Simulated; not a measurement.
# NiS2 (Pa-3): probes of nuclei, edges and cores

Aim: for NiS2 (Pa-3) in the cell below, make these runs: field gradients and densities at the nuclei; the cell as listed in the source, atoms relaxed; band edges over the zone; levels beside the band edges.

Computed with an electronic-structure code (DFT PBE+U (U_eff = 6.2 eV on Ni 3d), scalar-relativistic, plane waves, PAW, unless a step's input says otherwise).

### Step 1. The starting structure

Symmetry: Pbca, No. 61, orthorhombic system. Conventional cell: a = 5.826 Å, b = 5.832 Å, c = 5.828 Å, α = 90.00°, β = 90.00°, γ = 90.00°. Around Ni (site symmetry -1) lie 6 S at 2.46 to 2.47 Å. S (site symmetry 1) is surrounded by 1 S at 2.09 Å and 3 Ni at 2.46 to 2.47 Å.

As a file:

```
CELL_PARAMETERS angstrom
5.83188 0.00000 0.00000
0.00000 5.82850 0.00000
0.00000 0.00000 5.82603
ATOMIC_POSITIONS crystal
Ni 0.00000 0.00000 0.00000
Ni 0.50000 0.00000 0.50000
Ni 0.50000 0.50000 0.00000
Ni 0.00000 0.50000 0.50000
S 0.39685 0.39578 0.39727
S 0.10315 0.60422 0.89727
S 0.89685 0.10422 0.60273
S 0.60315 0.89578 0.10273
S 0.60315 0.60422 0.60273
S 0.89685 0.39578 0.10273
S 0.10315 0.89578 0.39727
S 0.39685 0.10422 0.89727
```

This cell comes from an earlier session at PBE+U (U_eff = 6.2 eV on Ni 3d): 16.503 Å³/atom at 0.00 GPa, on a 4×4×4 mesh. The large moments point both ways and cancel.

### Step 2. Field gradients and densities at the nuclei

The input, input.yaml:

```yaml
crystal:
  lattice:
    - [5.8318776991, -4.9556e-06, 0.0]
    - [-4.9556e-06, 5.8284984441, 0.0]
    - [0.0, 0.0, 5.826031243]
  atoms:
    - { symbol: Ni, position: [0.0, 0.0, 0.0], spin: 1.67 }
    - { symbol: Ni, position: [0.5, 0.0, 0.5], spin: 1.67 }
    - { symbol: Ni, position: [0.5, 0.5, 0.0], spin: -1.67 }
    - { symbol: Ni, position: [0.0, 0.5, 0.5], spin: -1.67 }
    - { symbol: S, position: [0.396849518, 0.3957793463, 0.3972725799] }
    - { symbol: S, position: [0.103150482, 0.6042206537, 0.8972725799] }
    - { symbol: S, position: [0.8968495775, 0.1042205202, 0.6027272687] }
    - { symbol: S, position: [0.6031504225, 0.8957794798, 0.1027272687] }
    - { symbol: S, position: [0.603150482, 0.6042206537, 0.6027274201] }
    - { symbol: S, position: [0.896849518, 0.3957793463, 0.1027274201] }
    - { symbol: S, position: [0.1031504225, 0.8957794798, 0.3972727313] }
    - { symbol: S, position: [0.3968495775, 0.1042205202, 0.8972727313] }
basis:
  ecutwfc: 420
  ecutrho_ratio: 4
kpoints:
  mp_grid: { grid: [4, 4, 4] }
hamiltonian:
  xc: pbe
  hubbard: { sites: [{ species: Ni, l: d, u_eff: 6.2 }] }
scf:
  occupations: { method: gaussian, width: 0.05 }
  lower_state_search: "off"
output:
  forces: true
  stress: true
  eigenvalues: true
  populations: true
  hubbard: { sites: [{ species: Ni, l: d }] }
  efg:
    contact_densities: true
    quadrupole_moments_barn: { S: -0.0694, Ni: 0.162 }
magnetization:
  spin_polarized: true
checkpoint:
  read: start.run
  write: ck
  compress: false
  write_wavefunctions: false
  write_every: 100000
```

start.run is the folder with the converged state of an earlier run on this cell.

On the command line:

```sh
dft run input.yaml --threads 8 --pin off --max-ram 22528MiB --backend cpu --events-out ev --progress --plain --runs-dir out
```

Output:

```text
Warning: RAYON_NUM_THREADS=8 ignored (pool sized by the plan → 8); use --threads N
Ni: projections on atomic orbitals take those of the free atom [Ne] 3s2 3p6 3d8 4s2, of charge +0.00 (hamiltonian.pseudopotentials.projection_atoms); the dataset's partial waves leave at most 1.6e-6 of an orbital's norm unspanned inside its sphere
S: projections on atomic orbitals take those of the free atom [Ne] 3s2 3p4, of charge +0.00 (hamiltonian.pseudopotentials.projection_atoms); the dataset's partial waves leave at most 1.6e-7 of an orbital's norm unspanned inside its sphere
Engine: dft, aarch64-unknown-linux-gnu
Pseudopotentials: kind: paw
Pseudopotential: Ni, paw, valence charge 18, recommended cutoff 420 eV (normal), Ni.paw
Pseudopotential: S, paw, valence charge 6, recommended cutoff 420 eV (normal), S.paw
Functional definition: PBE
  parameter kappa = 0.804
  parameter beta = 0.06672455060314922
  exchange = pbe_x(kappa = kappa, mu = beta*pi^2/3)
  correlation = pbe_c(beta = beta)
Crystal: 12 atoms, lattice volume = 198.033 Å³
Basis set: ecut = 420 eV, 3887 PW (Γ), exchange–correlation on 80×80×80 points (8 copies of the dense FFT grid, shifted against one another)
Bands: 77, of which v1, the nominal top of the filled ones, is band 60 counted from 1 (59 counted from 0)
Symmetry: 4 space group operations
Space group: P21/c (ITA 14), of the structure as read, at distance tolerance 5.8e-5 Å
Magnetic group: BNS 61.436 (UNI 534), of the structure as read, at distance tolerance 5.8e-5 Å
k-points: 30 of 64
Non-local potential: Ni, projectors of the file, l = 0: 3, l = 1: 2, l = 2: 3, l = 3: 1
Non-local potential: S, projectors of the file, l = 0: 2, l = 1: 2, l = 2: 2
PAW form: soft (Blöchl's): semilocal exchange-correlation on the pseudo side does not see the compensation charge
PAW one-centre angular grid: Ni, 590 points (default); XC on 64 Gauss nodes
PAW one-centre angular grid: S, 110 points (default); XC on 64 Gauss nodes
Initial density: read from a saved state, or passed on in memory by an earlier SCF of this step, an earlier step, the calling program or the single point that the run made first
Starting moments: Σ|m| = 6.68 μB on 4 of 12 sites; this step starts from the density that it was given
Initial wavefunctions: pseudopotential atomic-orbital guess
Functional: x = pbe(κ = 0.804, μ = 0.2195149727645171), c = pbe(β = 0.06672455060314922)
iter 1 solved again at ethr=2.50e-7 eV; its pass at ethr=3.10e-3 eV (dr2=3.00e-4 eV) is discarded
SCF iter   1: F=—  HF=-30570.510520 eV  |F-HF|=—  |Δ(HF+E_count)|=         —  Δρ=2.94e-7 (↑2.86e-7 ↓2.94e-7)  dr2=3.30e-10  dr2_m=8.29e-12  M=0.000 μB ∫|m|=7.087 μB  β_m=0.30  ethr=2.50e-7  ⟨swp⟩=3.2  Hψ=30921  notcnv=0
eigensolver tolerance schedule: the retry pair's looser diagonalisation over-reported the residual by 907536.58 of it (diagonalisation noise at an unbounded share of the residual, at the tolerance the schedule requests for it); recorded, not acted on — ethr = c·dr2/N_el stays at c = 1.0e-1
preconditioner: auto → Resta (q_TF=auto, 2.510 Å⁻¹)  ε∞=6.9  [insulator: Δε(μ)=0.857 eV  Ē_g=10.212 eV  σ=0.050 eV  W_gap=1.00  n_scr=56 (ndim 8)  ℏωp=24.8 eV  f_vac=0.000  D(μ)=0.00/eV (n_scr^D=0)  ε∞_Penn≈6.9]
spin=Collinear: Resta preconditioning applied to the charge; magnetization (m = ρ↑ − ρ↓) channel mixes plain (no charge-response kernel on spin).
SCF iter   2: F=—  HF=-30570.510520 eV  |F-HF|=—  |Δ(HF+E_count)|=   3.51e-8  Δρ=2.52e-7 (↑2.52e-7 ↓2.49e-7)  dr2=2.69e-10  dr2_m=1.13e-11  M=0.000 μB ∫|m|=7.087 μB  β_m=0.24  ethr=1.00e-12  ⟨swp⟩=8.2  Hψ=19487  notcnv=0
SCF iter   3: F=-30570.510520 eV  HF=-30570.510520 eV  |F-HF|=5.82e-11  |Δ(HF+E_count)|=  4.73e-11  Δρ=1.29e-7 (↑1.29e-7 ↓1.29e-7)  dr2=6.86e-11  dr2_m=2.63e-12  M=0.000 μB ∫|m|=7.087 μB  ethr=1.00e-12  ⟨swp⟩=1.0  Hψ=9492  notcnv=0
SCF 1 converged in 3 iterations: F = -30570.510520 eV  dr2 = 6.86e-11
SCF converged after 3 iterations
Magnetization: 0.0000 μB (60.0000 up, 60.0000 down)
Absolute magnetization: 7.0844 μB (∫|ρ↑−ρ↓|, with the PAW one-centre terms)
Spin contamination: 3.8513 ħ² per cell (⟨S²⟩ above its minimum at these occupations)
Per-site moments (μB) at R_I (Å): [(1.5211444628644408, 1.0138942416321988), (1.5211444628644408, 1.0138942416321985), (-1.5211442520151581, 1.0138936274327706), (-1.5211442520151581, 1.0138936274327708), (-0.036611005598273724, 0.8609553328198887), (-0.0366110055982743, 0.8609553328198887), (0.03661097940738517, 0.8609553589867402), (0.03661097940738507, 0.8609553589867407), (-0.03661100559827387, 0.8609553328198887), (-0.03661100559827396, 0.8609553328198887), (0.03661097940738501, 0.8609553589867402), (0.03661097940738485, 0.8609553589867407)]
Free energy (F): -30570.510520 eV
Harris-Foulkes:  -30570.510520 eV  (|F-HF|=5.82e-11)
Internal energy: -30570.510520 eV  (E = F + TS)
E sigma→0 (E₀):  -30570.510520 eV
Fermi energy:    10.158188 eV
--- Per-component energies (eV) ---
  E_band       = -1793.657374
  E_kinetic    = 1959.516204
  E_local      = -20216.924602  (includes V_loc(G=0)·N_el)
  E_nonlocal   = 2787.966301
  E_hartree    = 8520.626610
  E_xc         = -1107.079871
  E_vxc        = -1125.039006  (∫ρ·V_xc dr)
  E_hubbard    = 5.482107  (on-site DFT+U / exact-exchange correction)
  E_vhub       = -93.770267  (the Hubbard potential's part of the band-sum identity)
  E_paw        = -11327.255585  (= ΣΔE_a)
  E_vpaw       = -2146.662523  (= ΣTr[D̂ρ^β])
  E_aug_tail   = 0.002039  (compensation charges beyond the density's cutoff)
  E_ewald      = -11192.843724
  E_smearing   = -0.000000  (= −TS)
  E_closure    = 0.000000  (closes the sum)
  Σ components = -30570.510520   (vs F -30570.510520, Δ=0.00e0)
--- Forces (eV/Å), atoms counted from 1 ---
  atom   1  Ni     0.00000000    -0.00000000    -0.00000000
  atom   2  Ni     0.00000000    -0.00000000     0.00000000
  atom   3  Ni     0.00000000    -0.00000000     0.00000000
  atom   4  Ni    -0.00000000    -0.00000000    -0.00000000
  atom   5  S      0.00004847    -0.00028054     0.00008010
  atom   6  S     -0.00004847     0.00028054     0.00008010
  atom   7  S      0.00005309     0.00028164    -0.00006849
  atom   8  S     -0.00005309    -0.00028164    -0.00006849
  atom   9  S     -0.00004847     0.00028054    -0.00008010
  atom  10  S      0.00004847    -0.00028054    -0.00008010
  atom  11  S     -0.00005309    -0.00028164     0.00006849
  atom  12  S      0.00005309     0.00028164     0.00006849
  max |Σ_I F_I| component: 0.00e0 eV/Å
--- Stress (GPa, compression-positive) ---
        0.001709       0.000114      -0.000000
        0.000114       0.001217      -0.000000
       -0.000000      -0.000000       0.000854
  P = ⅓ Tr σ = 0.0013 GPa (0.013 kbar)
--- PAW observables at the nuclei: V_zz in 10²¹ V/m², potentials from the cell's mean, atoms counted from 1 ---
  atom   1  Ni V_zz =    -1.474315   η = 0.5970   by run symmetry: allowed   C_q = -5.7751 MHz
            electrostatic potential = -3566.979475 V   contact ρ = 130394.043743 e/Å³   contact ρ_s (e/Å³): all electrons -1.427356, valence +2.958501
  atom   2  Ni V_zz =    -1.474315   η = 0.5970   by run symmetry: allowed   C_q = -5.7751 MHz
            electrostatic potential = -3566.979475 V   contact ρ = 130394.043743 e/Å³   contact ρ_s (e/Å³): all electrons -1.427356, valence +2.958501
  atom   3  Ni V_zz =    -1.474255   η = 0.5971   by run symmetry: allowed   C_q = -5.7749 MHz
            electrostatic potential = -3566.979475 V   contact ρ = 130394.043753 e/Å³   contact ρ_s (e/Å³): all electrons +1.427355, valence -2.958502
  atom   4  Ni V_zz =    -1.474255   η = 0.5971   by run symmetry: allowed   C_q = -5.7749 MHz
            electrostatic potential = -3566.979475 V   contact ρ = 130394.043753 e/Å³   contact ρ_s (e/Å³): all electrons +1.427355, valence -2.958502
  atom   5  S  V_zz =   +21.861491   η = 0.0725   by run symmetry: allowed   C_q = -36.6854 MHz
            electrostatic potential = -1634.248324 V   contact ρ = 19770.109984 e/Å³   contact ρ_s (e/Å³): all electrons -0.589704, valence -0.595027
  atom   6  S  V_zz =   +21.861491   η = 0.0725   by run symmetry: allowed   C_q = -36.6854 MHz
            electrostatic potential = -1634.248324 V   contact ρ = 19770.109984 e/Å³   contact ρ_s (e/Å³): all electrons -0.589704, valence -0.595027
  atom   7  S  V_zz =   +21.861511   η = 0.0725   by run symmetry: allowed   C_q = -36.6855 MHz
            electrostatic potential = -1634.248319 V   contact ρ = 19770.109971 e/Å³   contact ρ_s (e/Å³): all electrons +0.589704, valence +0.595026
  atom   8  S  V_zz =   +21.861511   η = 0.0725   by run symmetry: allowed   C_q = -36.6855 MHz
            electrostatic potential = -1634.248319 V   contact ρ = 19770.109971 e/Å³   contact ρ_s (e/Å³): all electrons +0.589704, valence +0.595026
  atom   9  S  V_zz =   +21.861491   η = 0.0725   by run symmetry: allowed   C_q = -36.6854 MHz
            electrostatic potential = -1634.248324 V   contact ρ = 19770.109984 e/Å³   contact ρ_s (e/Å³): all electrons -0.589704, valence -0.595027
  atom  10  S  V_zz =   +21.861491   η = 0.0725   by run symmetry: allowed   C_q = -36.6854 MHz
            electrostatic potential = -1634.248324 V   contact ρ = 19770.109984 e/Å³   contact ρ_s (e/Å³): all electrons -0.589704, valence -0.595027
  atom  11  S  V_zz =   +21.861511   η = 0.0725   by run symmetry: allowed   C_q = -36.6855 MHz
            electrostatic potential = -1634.248319 V   contact ρ = 19770.109971 e/Å³   contact ρ_s (e/Å³): all electrons +0.589704, valence +0.595026
  atom  12  S  V_zz =   +21.861511   η = 0.0725   by run symmetry: allowed   C_q = -36.6855 MHz
            electrostatic potential = -1634.248319 V   contact ρ = 19770.109971 e/Å³   contact ρ_s (e/Å³): all electrons +0.589704, valence +0.595026
--- Band table (eV; the first three rows and the last of 60) ---
  k-point 0 ↑: bands = ["-95.6248", "-95.6248", "-93.7048", "-93.7048", "-56.0531", "-56.0531", "-56.0174", "-56.0173", "-55.9115", "-55.9114", "-54.1454", "-54.1454", "-54.1310", "-54.1310", "-54.0855", "-54.0855", "-6.6471", "-5.5650", "-5.4967", "-5.4434", "-2.1723", "-2.1443", "-2.1047", "-1.3820", "2.0001", "2.0510", "2.1176", "2.1264", "3.0009", "3.0223", "3.1520", "3.3953", "3.4067", "3.5481", "3.7461", "3.8661", "4.0086", "4.0091", "4.0386", "4.0878", "4.1230", "4.3162", "4.3581", "4.4806", "4.6819", "4.7592", "4.7646", "4.7829", "4.7905", "5.6775", "5.7196", "5.8808", "6.2788", "6.3190", "6.3308", "7.5040", "7.8492", "8.5186", "8.8136", "9.6375", "10.9578", "11.1395", "11.2348", "11.5760", "11.8518", "12.4867", "12.5146", "12.5352", "13.8778", "15.6084", "15.6334", "15.6554", "15.7580", "15.8870", "15.9109", "16.7756", "16.8019"]
  k-point 1 ↑: bands = ["-95.6248", "-95.6248", "-93.7048", "-93.7048", "-56.0531", "-56.0531", "-56.0174", "-56.0174", "-55.9115", "-55.9114", "-54.1454", "-54.1454", "-54.1310", "-54.1310", "-54.0855", "-54.0855", "-6.5011", "-5.7057", "-5.4746", "-5.4705", "-2.1797", "-2.1380", "-2.0498", "-1.5748", "2.0397", "2.1055", "2.1766", "2.2543", "2.7191", "2.9617", "3.0608", "3.2082", "3.3557", "3.4055", "3.5090", "3.6277", "3.7119", "3.8796", "4.0402", "4.1190", "4.2327", "4.3147", "4.3681", "4.4453", "4.5568", "4.9009", "5.2878", "5.3752", "5.4686", "5.4755", "5.9632", "6.0354", "6.2519", "6.5975", "6.8430", "7.5722", "7.8891", "8.4623", "8.8258", "9.1752", "10.9185", "11.0712", "11.2189", "11.3789", "11.8147", "12.0127", "12.2653", "12.3305", "14.1741", "14.6261", "14.8963", "15.4430", "15.4585", "15.7321", "16.0221", "16.6307", "16.6536"]
  k-point 2 ↑: bands = ["-95.6248", "-95.6248", "-93.7048", "-93.7048", "-56.0531", "-56.0531", "-56.0174", "-56.0174", "-55.9114", "-55.9114", "-54.1454", "-54.1454", "-54.1310", "-54.1310", "-54.0855", "-54.0855", "-6.1225", "-6.1225", "-5.4523", "-5.4523", "-2.1561", "-2.1561", "-1.8784", "-1.8784", "2.0763", "2.0763", "2.2786", "2.2786", "2.7532", "2.7532", "2.9679", "2.9679", "3.3203", "3.3203", "3.4522", "3.4522", "3.6931", "3.6931", "4.0381", "4.0381", "4.2528", "4.2528", "4.4631", "4.4631", "4.9917", "4.9917", "5.2911", "5.2911", "5.7097", "5.7097", "6.2787", "6.2787", "6.8955", "6.8955", "7.4819", "7.4819", "7.8946", "7.8946", "8.7870", "8.7870", "10.9543", "10.9543", "11.2671", "11.2671", "11.7712", "11.7712", "11.9719", "11.9719", "14.1254", "14.1254", "14.8665", "14.8665", "14.9447", "14.9447", "16.4643", "16.4643", "17.1316"]
  k-point 29 ↓: bands = ["-95.6248", "-95.6248", "-93.7048", "-93.7048", "-56.0531", "-56.0531", "-56.0173", "-56.0173", "-55.9115", "-55.9115", "-54.1455", "-54.1455", "-54.1310", "-54.1310", "-54.0855", "-54.0855", "-5.7209", "-5.7209", "-5.6618", "-5.6618", "-2.4713", "-2.4713", "-2.3071", "-2.3071", "1.9710", "1.9710", "2.0018", "2.0018", "3.1101", "3.1101", "3.3385", "3.3385", "3.4657", "3.4657", "3.8521", "3.8521", "4.1277", "4.1277", "4.1366", "4.1366", "4.1741", "4.1741", "4.3097", "4.3097", "4.6739", "4.6739", "5.1108", "5.1108", "6.5105", "6.5105", "7.3016", "7.3016", "7.3743", "7.3743", "7.4172", "7.4172", "7.4398", "7.4398", "7.5130", "7.5130", "10.5876", "10.5876", "10.8353", "10.8353", "12.1022", "12.1022", "12.1847", "12.1847", "14.3074", "14.3074", "14.5169", "14.5169", "15.0666", "15.0666", "15.0896", "15.0896", "16.9619"]
Occupation matrices written to <dir>
--- Löwdin populations: 12 sites ---
  site symbol       q [e]    m [muB]
     0     Ni     17.0940     1.4744
     1     Ni     17.0940     1.4744
     2     Ni     17.0940    -1.4744
     3     Ni     17.0940    -1.4744
     4      S      6.3280    -0.0729
     5      S      6.3280    -0.0729
     6      S      6.3280     0.0729
     7      S      6.3280     0.0729
     8      S      6.3280    -0.0729
     9      S      6.3280    -0.0729
    10      S      6.3280     0.0729
    11      S      6.3280     0.0729
  spilling = 0.008335 (of n_electrons = 120.000000)
--- Occupation matrices: 4 shells (run DFT+U table (all-electron-ortho-atomic); ε = 1.28e-4) ---
  Ni0 d_3D: site group Ci (-1)
  Ni0 d_3D up     Tr n = 4.9683  λ = 0.992 0.992 0.994 0.994 0.996  [yz 0.31 (T2g 0.95) Ag(1.00) | xz 0.31 (T2g 0.94) Ag(1.00) | 2× xz 0.34 (Eg 0.60) Ag(1.00) | z2 0.42 (Eg 0.68) Ag(1.00)]
  Ni0 d_3D dn     Tr n = 3.4780  λ = 0.244 0.266 0.988 0.988 0.992  [z2 0.47 (Eg 1.00) Ag(1.00) | x2-y2 0.50 (Eg 1.00) Ag(1.00) | xz 0.49 (T2g 1.00) Ag(1.00) | yz 0.42 (T2g 1.00) Ag(1.00) | xy 0.44 (T2g 1.00) Ag(1.00)]
  Ni1 d_3D: site group Ci (-1)
  Ni1 d_3D up     Tr n = 4.9683  λ = 0.992 0.992 0.994 0.994 0.996  [yz 0.31 (T2g 0.95) Ag(1.00) | xz 0.31 (T2g 0.94) Ag(1.00) | 2× xz 0.34 (Eg 0.60) Ag(1.00) | z2 0.42 (Eg 0.68) Ag(1.00)]
  Ni1 d_3D dn     Tr n = 3.4780  λ = 0.244 0.266 0.988 0.988 0.992  [z2 0.47 (Eg 1.00) Ag(1.00) | x2-y2 0.50 (Eg 1.00) Ag(1.00) | xz 0.49 (T2g 1.00) Ag(1.00) | yz 0.42 (T2g 1.00) Ag(1.00) | xy 0.44 (T2g 1.00) Ag(1.00)]
  Ni2 d_3D: site group Ci (-1)
  Ni2 d_3D up     Tr n = 3.4780  λ = 0.244 0.266 0.988 0.988 0.992  [z2 0.47 (Eg 1.00) Ag(1.00) | x2-y2 0.50 (Eg 1.00) Ag(1.00) | xz 0.49 (T2g 1.00) Ag(1.00) | yz 0.42 (T2g 1.00) Ag(1.00) | xy 0.44 (T2g 1.00) Ag(1.00)]
  Ni2 d_3D dn     Tr n = 4.9683  λ = 0.992 0.992 0.994 0.994 0.996  [yz 0.31 (T2g 0.95) Ag(1.00) | xz 0.31 (T2g 0.94) Ag(1.00) | 2× xz 0.34 (Eg 0.60) Ag(1.00) | z2 0.42 (Eg 0.68) Ag(1.00)]
  Ni3 d_3D: site group Ci (-1)
  Ni3 d_3D up     Tr n = 3.4780  λ = 0.244 0.266 0.988 0.988 0.992  [z2 0.47 (Eg 1.00) Ag(1.00) | x2-y2 0.50 (Eg 1.00) Ag(1.00) | xz 0.49 (T2g 1.00) Ag(1.00) | yz 0.42 (T2g 1.00) Ag(1.00) | xy 0.44 (T2g 1.00) Ag(1.00)]
  Ni3 d_3D dn     Tr n = 4.9683  λ = 0.992 0.992 0.994 0.994 0.996  [yz 0.31 (T2g 0.95) Ag(1.00) | xz 0.31 (T2g 0.94) Ag(1.00) | 2× xz 0.34 (Eg 0.60) Ag(1.00) | z2 0.42 (Eg 0.68) Ag(1.00)]
  Tr n, λ and their labels are of the run-group-symmetrised matrices; stabiliser: 8 of 16 elements of G0×{1,Θ} (closed), max defect 2.0e-6 at τ = 2.7e-5
```

It took 10 s on 8 threads of Arm Neoverse V1, shared host; peak memory 1.5 GiB.

Result: volume 16.503 Å³/atom, pressure 0.00 GPa, gap on the mesh 0.86 eV, moments in the atoms' spheres Ni 1.52, -1.52 μB.

```csv
site,Vzz (10²¹ V/m²),η,isotope,CQ (MHz)
Ni1,-1.474,0.60,61Ni,-5.78
Ni2,-1.474,0.60,61Ni,-5.78
Ni3,-1.474,0.60,61Ni,-5.77
Ni4,-1.474,0.60,61Ni,-5.77
S5,21.861,0.07,33S,-36.69
S6,21.861,0.07,33S,-36.69
S7,21.862,0.07,33S,-36.69
S8,21.862,0.07,33S,-36.69
S9,21.861,0.07,33S,-36.69
S10,21.861,0.07,33S,-36.69
S11,21.862,0.07,33S,-36.69
S12,21.862,0.07,33S,-36.69
```

[end of part 1 of 4]
